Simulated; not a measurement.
# CsHSO3 (R3m): convergence test of the k-point mesh, by script

How fine a k-point mesh does CsHSO3 (R3m) need? The task is a convergence test of the k-point mesh, for CsHSO3 (R3m).

All numbers are computed with the Python package of the program. Level of theory: DFT PBEsol, plane waves, PAW.

## 1. Starting point

Symmetry: R3m, No. 160, trigonal system. The conventional cell has a = 6.502 Å, b = 6.502 Å, c = 8.575 Å, α = 90.00°, β = 90.00°, γ = 120.00°. Cs (site symmetry 3m) is surrounded by 12 O at 3.28 to 3.69 Å and 1 H at 3.42 Å. Around H (site symmetry 3m) lie 1 S at 1.36 Å. S (site symmetry 3m) has 1 H at 1.36 Å and 3 O at 1.47 Å as nearest neighbours. Around O (site symmetry m) lie 1 S at 1.47 Å.

Input file cshso3.xyz:

```xyz
6
Lattice="3.25124513 1.87710725 2.85820669 -3.25124513 1.87710725 2.85820669 0.0 -3.7542145 2.85820669" Properties=species:S:1:pos:R:3 pbc="T T T"
Cs   -0.00000000   -0.00000000    8.53762916
H     0.00000000    0.00000000    5.12224651
S     0.00000000    0.00000000    3.76637614
O     1.22986475   -0.71006274    3.37066886
O     0.00000000    1.42012549    3.37066886
O    -1.22986475   -0.71006274    3.37066886
```

## 2. Script

The input, kconv_cshso3.py:

```python
'''Convergence of CsHSO3 with the k-point mesh.'''

import dft as az
import matplotlib.pyplot as plt

system = az.Crystal.from_extxyz('cshso3.xyz')

base = (
    system.calculation()
    .functional('pbesol')
    .occupations(az.OccupationsMethod.FIXED)
    .scf(tolerance=1e-07)
    .stress()
)

rows = []
for value in [(2, 2, 2), (3, 3, 3), (4, 4, 4), (5, 5, 5), (6, 6, 6)]:
    r = base.kpoints(*value).run().report
    rows.append((value, r['free_energy_ev'] / len(r['lattice']['sites']), r['n_iterations'], sum(r['stress_gpa'][i][i] for i in range(3)) / 3, r['n_kpoints']))

print('        mesh   F/atom (eV)    iterations       P (GPa)      k-points')
for row in rows:
    print(f'{str(row[0]):>12s}  {row[1]:12.5f}  {row[2]:12d}  {row[3]:12.3f}  {row[4]:12d}')

# differences from the last row
for row in rows[:-1]:
    shift = 1000 * (row[1] - rows[-1][1])
    print(f'{row[0]}: {shift:+.2f} meV/atom' + ('  (within 5 meV)' if abs(shift) < 5 else ''))
plt.figure(figsize=(4.5, 3))
plt.plot([str(row[0]) for row in rows], [1000 * (row[1] - rows[-1][1]) for row in rows], 'o-')
plt.xlabel('mesh')
plt.ylabel('F - F(last) (meV/atom)')
plt.tight_layout()
plt.savefig('kconv.png', dpi=100)
```

## 3. The run

Command:

```
$ python kconv_cshso3.py
```

The log of the run:

```text
DeckWarning: basis.ecutwfc = 420 eV, auto-derived from the records' recommended cutoffs: set by Cs (normal level)
DeckWarning: output.stress: scf.convergence.dr2_threshold = 1e-7 eV (the SCF's general default) is looser than the 6e-10 eV advised for a printed stress (1e-10 eV for each atom of the cell: 6). What an SCF threshold leaves in a stress goes as its square root, and in the free energy as the threshold itself, and one threshold admits the most on a small cell: of the crystals measured, under no [...]
        mesh   F/atom (eV)    iterations       P (GPa)      k-points
   (2, 2, 2)   -1361.67768             7        -0.900             4
   (3, 3, 3)   -1361.67964             7        -0.941             6
   (4, 4, 4)   -1361.67959             7        -0.939            13
   (5, 5, 5)   -1361.67956             7        -0.939            19
   (6, 6, 6)   -1361.67957             7        -0.939            32
(2, 2, 2): +1.89 meV/atom  (within 5 meV)
(3, 3, 3): -0.07 meV/atom  (within 5 meV)
(4, 4, 4): -0.03 meV/atom  (within 5 meV)
(5, 5, 5): +0.01 meV/atom  (within 5 meV)
```

(Warnings from the package without file and line, shortened.)

Run time: 14 s. Hardware: 1 thread of Arm Neoverse V2, shared host; peak memory 0.45 GiB.

Lines on the test bed's own set-up are left out of the output.

## 4. Run by run

One row for each of the 5 runs:

```csv
run,k mesh,energy from run 5 (meV/atom),pressure (GPa),gap on the mesh (eV),SCF cycles,CPU time (s)
1,"[2, 2, 2]",1.89,-0.90,5.80,7,0.78
2,"[3, 3, 3]",-0.07,-0.94,5.87,7,1.1
3,"[4, 4, 4]",-0.03,-0.94,5.79,7,2.1
4,"[5, 5, 5]",0.01,-0.94,5.83,7,3.2
5,"[6, 6, 6]",0.00,-0.94,5.79,7,5.1
```

## 5. Outcome

| quantity | value |
| --- | --- |
| runs compared | 5 |
| last run but one, from the last | +0.01 meV/atom |
| within 5 meV/atom of the last run from | [2, 2, 2] |

**Reading.** From 2×2×2 on it stays within 5 meV an atom of the value at 6×6×6; the first row (2×2×2) is off by 1.9 meV and the last but one by 0.01 meV. The pressure moves from -0.90 to -0.94 GPa. Reading the output:
- Pressure is positive in compression.
- The structure comes from a database of computed cells and needn't be a stable or known phase.
- Shifts are counted from the finest mesh, which is itself no proven limit.
